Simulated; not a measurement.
# TiAl: a line through a two-coordinate scan, part 2 of 2

How does the energy of TiAl (Pm-3m, No. 221; 2 atoms in the cell) vary with c/a of the conventional cell, at volume per atom = 15.09 Å³?

DFT PBEsol, scalar-relativistic, plane waves, PAW. The steps go on from the part before.

**7. Changed: occupations.width 0.2, dr2_threshold 1.0e-08**

input.yaml reads:

```yaml
crystal:
  lattice:
    - [3.0189971897, 0.0, 0.0]
    - [0.0, 3.0189971897, 0.0]
    - [0.0, 0.0, 3.3121418168]
  atoms:
    - { symbol: Ti, position: [0.0, 0.0, 0.0] }
    - { symbol: Al, position: [0.5, 0.5, 0.5] }
basis:
  ecutwfc: 520.0
kpoints:
  mp_grid: { grid: [16, 16, 16] }
hamiltonian:
  xc: pbesol
scf:
  occupations: { method: gaussian, width: 0.2 }
  convergence: { dr2_threshold: 1.0e-08 }
output:
  forces: true
  eigenvalues: true
  stress: true
```

The run is started by

```bash
> dft run input.yaml --threads 1 --pin off --max-ram 2048MiB --backend cpu --events-out ev --progress --plain --runs-dir out
```

The log of the run, shortened:

```text
Warning: output.stress: scf.convergence.dr2_threshold = 1e-8 eV is looser than the 2e-10 eV advised for a printed stress (1e-10 eV for each atom of the cell: 2). What an SCF threshold leaves in a stress goes as its square root, and in the free energy as the threshold itself, and one [...]
Warning: RAYON_NUM_THREADS=1 ignored (pool sized by the plan → 1); use --threads N
[...]
Pseudopotentials: kind: paw
Pseudopotential: Ti, paw, valence charge 12, recommended cutoff 420 eV (normal), Ti.paw
Pseudopotential: Al, paw, valence charge 3, recommended cutoff 420 eV (normal), Al.paw
Functional definition: PBEsol
[...]
Crystal: 2 atoms, lattice volume = 30.188 Å³
Basis set: ecut = 520 eV, 813 PW (Γ), exchange–correlation on 48×48×50 points (8 copies of the dense FFT grid, shifted against one another)
Bands: 12, of which v1, the nominal top of the filled ones, is band 8 counted from 1 (7 counted from 0)
Symmetry: 16 space group operations
Space group: P4/mmm (ITA 123), of the structure as read, at distance tolerance 3.1e-5 Å
k-points: 405 of 4096
[...]
SCF iter   1: F=—  HF=-2999.033796 eV  |F-HF|=—  |Δ(HF+E_count)|=         —  Δρ=4.46e-3  dr2=1.00e-2  ethr=1.77e-3  ⟨swp⟩=5.0  Hψ=24536  notcnv=0
[...]
SCF iter   6: F=-2999.030854 eV  HF=-2999.030854 eV  |F-HF|=4.27e-10  |Δ(HF+E_count)|=   1.81e-8  Δρ=2.26e-6  dr2=1.13e-9  ethr=6.67e-11  ⟨swp⟩=4.3  Hψ=15034  notcnv=0
[...]
SCF converged after 6 iterations
Free energy (F): -2999.030854 eV
[...]
E sigma→0 (E₀):  -2999.007773 eV
Entropy (-TS):   -0.046162 eV (-23.081 meV/atom)
Fermi energy:    12.126680 eV
[...]
--- Forces (eV/Å), atoms counted from 1 ---
  atom   1  Ti    -0.00000000     0.00000000     0.00000000
  atom   2  Al     0.00000000    -0.00000000    -0.00000000
[...]
--- Stress (GPa, compression-positive) ---
        3.032999       0.000000       0.000000
        0.000000       3.032999       0.000000
        0.000000       0.000000      10.221834
  P = ⅓ Tr σ = 5.4293 GPa (54.293 kbar)
--- Band table (eV; the first three rows and the last of 405) ---
  k-point 0: bands = ["-44.2999", "-20.6901", "-20.5552", "-20.5552", "2.6583", "10.4542", "10.7324", "14.0250", "14.0250", "14.4841", "15.2795", "17.8206"]
[...]
```

It took 7.9 s on 1 thread of AMD EPYC 7R43 (Zen 3), shared host; peak memory 0.52 GiB.

```
    run     ending        energy change  pressure (GPa)  gap (eV)  force (eV/Å)  cycles   time
 step 6  converged                    0             5.4      0.00          0.00       6  7.8 s
variant  converged  -0.5 meV/atom (σ→0)             5.4      0.00          0.00       6  7.9 s
```

Changing the smearing and convergence setting moves the energy by -0.5 meV/atom (σ→0 values).

**8. Grid point (15.09 Å³, 1.204)**

input.yaml reads:

```yaml
crystal:
  lattice:
    - [2.9271076423, 0.0, 0.0]
    - [0.0, 2.9271076423, 0.0]
    - [0.0, 0.0, 3.523359469]
  atoms:
    - { symbol: Ti, position: [0.0, 0.0, 0.0] }
    - { symbol: Al, position: [0.5, 0.5, 0.5] }
basis:
  ecutwfc: 520.0
kpoints:
  mp_grid: { grid: [16, 16, 16] }
hamiltonian:
  xc: pbesol
scf:
  occupations: { method: gaussian, width: 0.15 }
output:
  forces: true
  stress: true
  eigenvalues: true
```

The run is started by

```bash
> dft run input.yaml --threads 1 --pin off --max-ram 2048MiB --backend cpu --events-out ev --progress --plain --runs-dir out
```

The log of the run, shortened:

```text
Warning: RAYON_NUM_THREADS=1 ignored (pool sized by the plan → 1); use --threads N
[...]
Pseudopotentials: kind: paw
Pseudopotential: Ti, paw, valence charge 12, recommended cutoff 420 eV (normal), Ti.paw
Pseudopotential: Al, paw, valence charge 3, recommended cutoff 420 eV (normal), Al.paw
Functional definition: PBEsol
[...]
Crystal: 2 atoms, lattice volume = 30.188 Å³
Basis set: ecut = 520 eV, 813 PW (Γ), exchange–correlation on 48×48×54 points (8 copies of the dense FFT grid, shifted against one another)
Bands: 12, of which v1, the nominal top of the filled ones, is band 8 counted from 1 (7 counted from 0)
Symmetry: 16 space group operations
Space group: P4/mmm (ITA 123), of the structure as read, at distance tolerance 3.1e-5 Å
k-points: 405 of 4096
[...]
SCF iter   1: F=—  HF=-2999.128122 eV  |F-HF|=—  |Δ(HF+E_count)|=         —  Δρ=3.95e-3  dr2=6.10e-3  ethr=1.77e-3  ⟨swp⟩=5.0  Hψ=24418  notcnv=0
[...]
SCF iter   6: F=-2999.126239 eV  HF=-2999.126239 eV  |F-HF|=2.09e-10  |Δ(HF+E_count)|=   1.65e-8  Δρ=1.62e-6  dr2=3.88e-10  ethr=6.67e-10  ⟨swp⟩=5.1  Hψ=19368  notcnv=0
[...]
SCF converged after 6 iterations
Free energy (F): -2999.126239 eV
[...]
E sigma→0 (E₀):  -2999.114969 eV
Entropy (-TS):   -0.022540 eV (-11.270 meV/atom)
Fermi energy:    11.989679 eV
[...]
--- Forces (eV/Å), atoms counted from 1 ---
  atom   1  Ti    -0.00000000     0.00000000     0.00000000
  atom   2  Al     0.00000000    -0.00000000    -0.00000000
[...]
--- Stress (GPa, compression-positive) ---
        2.227708       0.000000       0.000000
        0.000000       2.227708       0.000000
        0.000000       0.000000      11.841745
  P = ⅓ Tr σ = 5.4324 GPa (54.324 kbar)
--- Band table (eV; the first three rows and the last of 405) ---
  k-point 0: bands = ["-44.3157", "-20.7701", "-20.5017", "-20.5017", "2.6258", "10.2541", "10.8313", "13.8550", "13.9942", "13.9942", "14.8158", "18.7649"]
[...]
```

Run time: 9.8 s. Hardware: 1 thread of AMD EPYC 7R43 (Zen 3), shared host; peak memory 0.52 GiB.

That is −64 meV/atom from the zero.

**9. Point (15.09 Å³, 1.321)**

Changes to input.yaml since step 8:

```diff
@@ -2,5 +2,5 @@
   lattice:
-    - [2.9271076423, 0.0, 0.0]
-    - [0.0, 2.9271076423, 0.0]
-    - [0.0, 0.0, 3.523359469]
+    - [2.8379847308, 0.0, 0.0]
+    - [0.0, 2.8379847308, 0.0]
+    - [0.0, 0.0, 3.748126434]
   atoms:
```

The run is started by

```bash
> dft run input.yaml --threads 1 --pin off --max-ram 2048MiB --backend cpu --events-out ev --progress --plain --runs-dir out
```

The log of the run, shortened:

```text
[...]
SCF converged after 6 iterations
Free energy (F): -2999.219318 eV
[...]
E sigma→0 (E₀):  -2999.209415 eV
Entropy (-TS):   -0.019805 eV (-9.902 meV/atom)
Fermi energy:    11.903808 eV
[...]
--- Forces (eV/Å), atoms counted from 1 ---
  atom   1  Ti     0.00000000     0.00000000     0.00000000
  atom   2  Al     0.00000000    -0.00000000     0.00000000
[...]
--- Stress (GPa, compression-positive) ---
        3.657192       0.000000       0.000000
        0.000000       3.657192       0.000000
        0.000000       0.000000       9.400788
  P = ⅓ Tr σ = 5.5717 GPa (55.717 kbar)
--- Band table (eV; the first three rows and the last of 405) ---
  k-point 0: bands = ["-44.3368", "-20.8387", "-20.4386", "-20.4386", "2.5683", "10.0363", "10.8960", "12.6096", "14.0581", "14.0581", "15.1433", "19.5853"]
[...]
```

Run time: 7.5 s. Hardware: 1 thread of AMD EPYC 7R43 (Zen 3), shared host; peak memory 0.53 GiB.

On the map this point reads −110 meV/atom.

**10. The run at (15.09 Å³, 1.449)**

Changes to input.yaml since step 9:

```diff
@@ -2,5 +2,5 @@
   lattice:
-    - [2.8379847308, 0.0, 0.0]
-    - [0.0, 2.8379847308, 0.0]
-    - [0.0, 0.0, 3.748126434]
+    - [2.7516212324, 0.0, 0.0]
+    - [0.0, 2.7516212324, 0.0]
+    - [0.0, 0.0, 3.9870991658]
   atoms:
```

The run is started by

```bash
> dft run input.yaml --threads 1 --pin off --max-ram 2048MiB --backend cpu --events-out ev --progress --plain --runs-dir out
```

The log of the run, shortened:

```text
[...]
SCF converged after 6 iterations
Free energy (F): -2999.253566 eV
[...]
E sigma→0 (E₀):  -2999.243616 eV
Entropy (-TS):   -0.019901 eV (-9.951 meV/atom)
Fermi energy:    11.844492 eV
[...]
--- Forces (eV/Å), atoms counted from 1 ---
  atom   1  Ti    -0.00000000     0.00000000     0.00000000
  atom   2  Al     0.00000000    -0.00000000     0.00000000
[...]
--- Stress (GPa, compression-positive) ---
        5.913280       0.000000       0.000000
        0.000000       5.913280       0.000000
        0.000000       0.000000       5.574854
  P = ⅓ Tr σ = 5.8005 GPa (58.005 kbar)
--- Band table (eV; the first three rows and the last of 405) ---
  k-point 0: bands = ["-44.3568", "-20.8726", "-20.3684", "-20.3684", "2.4924", "9.8068", "10.9013", "11.5303", "14.2152", "14.2152", "15.4597", "18.5275"]
[...]
```

Wall time 11 s (1 thread of AMD EPYC 7R43 (Zen 3), shared host); peak memory 0.51 GiB.

Energy on the map's scale: −127 meV/atom.

**11. Changing settings: xc_grid 1, mp_grid.grid [11, 11, 11], ecutwfc left out**

Changes to input.yaml since step 10:

```diff
@@ -9,5 +9,5 @@
 basis:
-  ecutwfc: 520.0
+  xc_grid: 1
 kpoints:
-  mp_grid: { grid: [16, 16, 16] }
+  mp_grid: { grid: [11, 11, 11] }
 hamiltonian:
@@ -18,3 +18,3 @@
   forces: true
+  eigenvalues: true
   stress: true
-  eigenvalues: true
```

The run is started by

```bash
> dft run input.yaml --threads 1 --pin off --max-ram 2048MiB --backend cpu --events-out ev --progress --plain --runs-dir out
```

The log of the run, shortened:

```text
Warning: RAYON_NUM_THREADS=1 ignored (pool sized by the plan → 1); use --threads N
[...]
Pseudopotentials: kind: paw
Pseudopotential: Ti, paw, valence charge 12, recommended cutoff 420 eV (normal), Ti.paw
Pseudopotential: Al, paw, valence charge 3, recommended cutoff 420 eV (normal), Al.paw
Functional definition: PBEsol
[...]
Crystal: 2 atoms, lattice volume = 30.188 Å³
Basis set: ecut = 420 eV, 593 PW (Γ)
Bands: 12, of which v1, the nominal top of the filled ones, is band 8 counted from 1 (7 counted from 0)
Symmetry: 16 space group operations
Space group: P4/mmm (ITA 123), of the structure as read, at distance tolerance 3.1e-5 Å
k-points: 126 of 1331
[...]
SCF iter   1: F=—  HF=-2999.257203 eV  |F-HF|=—  |Δ(HF+E_count)|=         —  Δρ=4.86e-3  dr2=6.78e-3  ethr=1.77e-3  ⟨swp⟩=4.9  Hψ=7478  notcnv=0
[...]
SCF iter   6: F=-2999.254842 eV  HF=-2999.254842 eV  |F-HF|=2.91e-10  |Δ(HF+E_count)|=   1.48e-8  Δρ=2.61e-6  dr2=8.01e-10  ethr=6.67e-10  ⟨swp⟩=4.0  Hψ=4402  notcnv=0
[...]
SCF converged after 6 iterations
Free energy (F): -2999.254842 eV
[...]
E sigma→0 (E₀):  -2999.244505 eV
Entropy (-TS):   -0.020674 eV (-10.337 meV/atom)
Fermi energy:    11.845120 eV
[...]
--- Forces (eV/Å), atoms counted from 1 ---
  atom   1  Ti    -0.00000000     0.00000000     0.00000000
  atom   2  Al     0.00000000     0.00000000     0.00000000
[...]
--- Stress (GPa, compression-positive) ---
        5.854119       0.000000       0.000000
        0.000000       5.854119       0.000000
        0.000000       0.000000       5.730199
  P = ⅓ Tr σ = 5.8128 GPa (58.128 kbar)
--- Band table (eV; the first three rows and the last of 126) ---
  k-point 0: bands = ["-44.3536", "-20.8725", "-20.3638", "-20.3638", "2.4912", "9.8084", "10.9057", "11.5301", "14.2168", "14.2168", "15.4647", "18.5281"]
[...]
```

It took 1.8 s on 1 thread of AMD EPYC 7R43 (Zen 3), shared host; peak memory 0.38 GiB.

```
    run     ending  energy change  pressure (GPa)  gap (eV)  force (eV/Å)  cycles   time
step 10  converged              0             5.8      0.00          0.00       6   11 s
variant  converged  -0.6 meV/atom             5.8      0.00          0.00       6  1.8 s
```

Changing the numerical grids, k-point mesh and cutoff moves the energy by -0.6 meV/atom. More than one kind of setting changed, and this run alone doesn't tell their shares apart. Cost: 1.8 s against 11 s.

**12. What came out**

What follows sums up all 2 parts.

| c/a of the conventional cell | step | energy (meV/atom) | slope (meV/atom per unit) | pressure (GPa) |
| --- | --- | --- | --- | --- |
| 0.831 | 3 | 8 | −237 | 6.50 |
| 0.911 | 4 | 4.3 | 67 | 5.58 |
| 1.000 | 5 | 10 | 0 | 5.27 |
| 1.097 | 6 | −11 | −412 | 5.36 |
| 1.204 | 8 | −64 | −502 | 5.43 |
| 1.321 | 9 | −110 | −273 | 5.57 |
| 1.449 | 10 | −127 | 15 | 5.80 |

Energies count from the relaxed crystal. Slopes come from the forces (and the stress, where the cell changes), not from differences of energies.

```
                                                                                       run        outcome
            step 7, run with occupations.width 0.2, dr2_threshold 1.0e-08 (against step 6)  -0.5 meV/atom
step 11, run with xc_grid 1, mp_grid.grid [11, 11, 11], ecutwfc left out (against step 10)  -0.6 meV/atom
```

What this shows: Along the line the energy is lowest at 1.449, −127 meV/atom from the zero. The highest point computed, at 1.000, lies 138 meV/atom above the lowest. This is one cut through a surface in two coordinates; the map's lowest point lies off it.
